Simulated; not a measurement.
# Si in [Ne] 3s2 3p2: an all-electron calculation

Aim: the levels, the sizes of the orbitals and the parts of the energy of neutral silicon.

The numbers are computed with a radial shooting solver on a logarithmic mesh, Libxc functionals (scalar-relativistic Kohn-Sham, PBE, spin-polarised, spherical densities, finite nucleus; open shells are filled with parallel spins first), except any that are marked as measured or tabulated.

## Step 1: What is computed

* element: silicon (Z = 14)
* charge: 0
* electrons: 14
* configuration: [Ne] 3s2 3p2
* nuclear rms radius: 3.1224 fm

Outer shells as boxes (Hund's rule):

Si
```
[Ne] core
3s [↑↓]
3p [↑ ][↑ ][  ]
```

## Step 2: The run

The run's settings:

```text
Z 14
configuration [Ne] 3s2 3p2 4s0 3d0
relativity scalar-relativistic
functional pbe,pbe
spin polarised
nucleus finite rms 3.1224 fm
c 137.035999084
```

Q: Predict the outcome of this run.

As calculated:

| quantity | value |
| --- | --- |
| total energy | -289.86592 hartree |
| exchange-correlation share of it | 7.14 % |
| −T/E | 1.0025 |
| highest occupied level | 3p up, -4.621 eV |
| most extended occupied level | 3p up, <r> = 2.75 bohr |
| radius at density 0.001 e/bohr³ | 4.41 bohr |
| maxima of the radial density | 3 |
| ionisation energy, NIST | 8.152 (exp.) eV |

What this shows: 3 principal shells are occupied and 3 maxima appear in the radial density. Relativity lifts −T/E to 1.002. Minus the highest eigenvalue, 4.621 eV, is 57 % of the tabulated ionisation energy (8.152 eV); the potential of a semilocal functional falls off too fast, so its top eigenvalue is too shallow. Open shells are spherical and high-spin; term and fine-structure splittings are not resolved.

**Sources of the measured values.**

From NIST: ionisation energy of Si 8.15168 eV.

Run time: the run behind this took 0.13 s of wall time on one thread (processor not recorded).
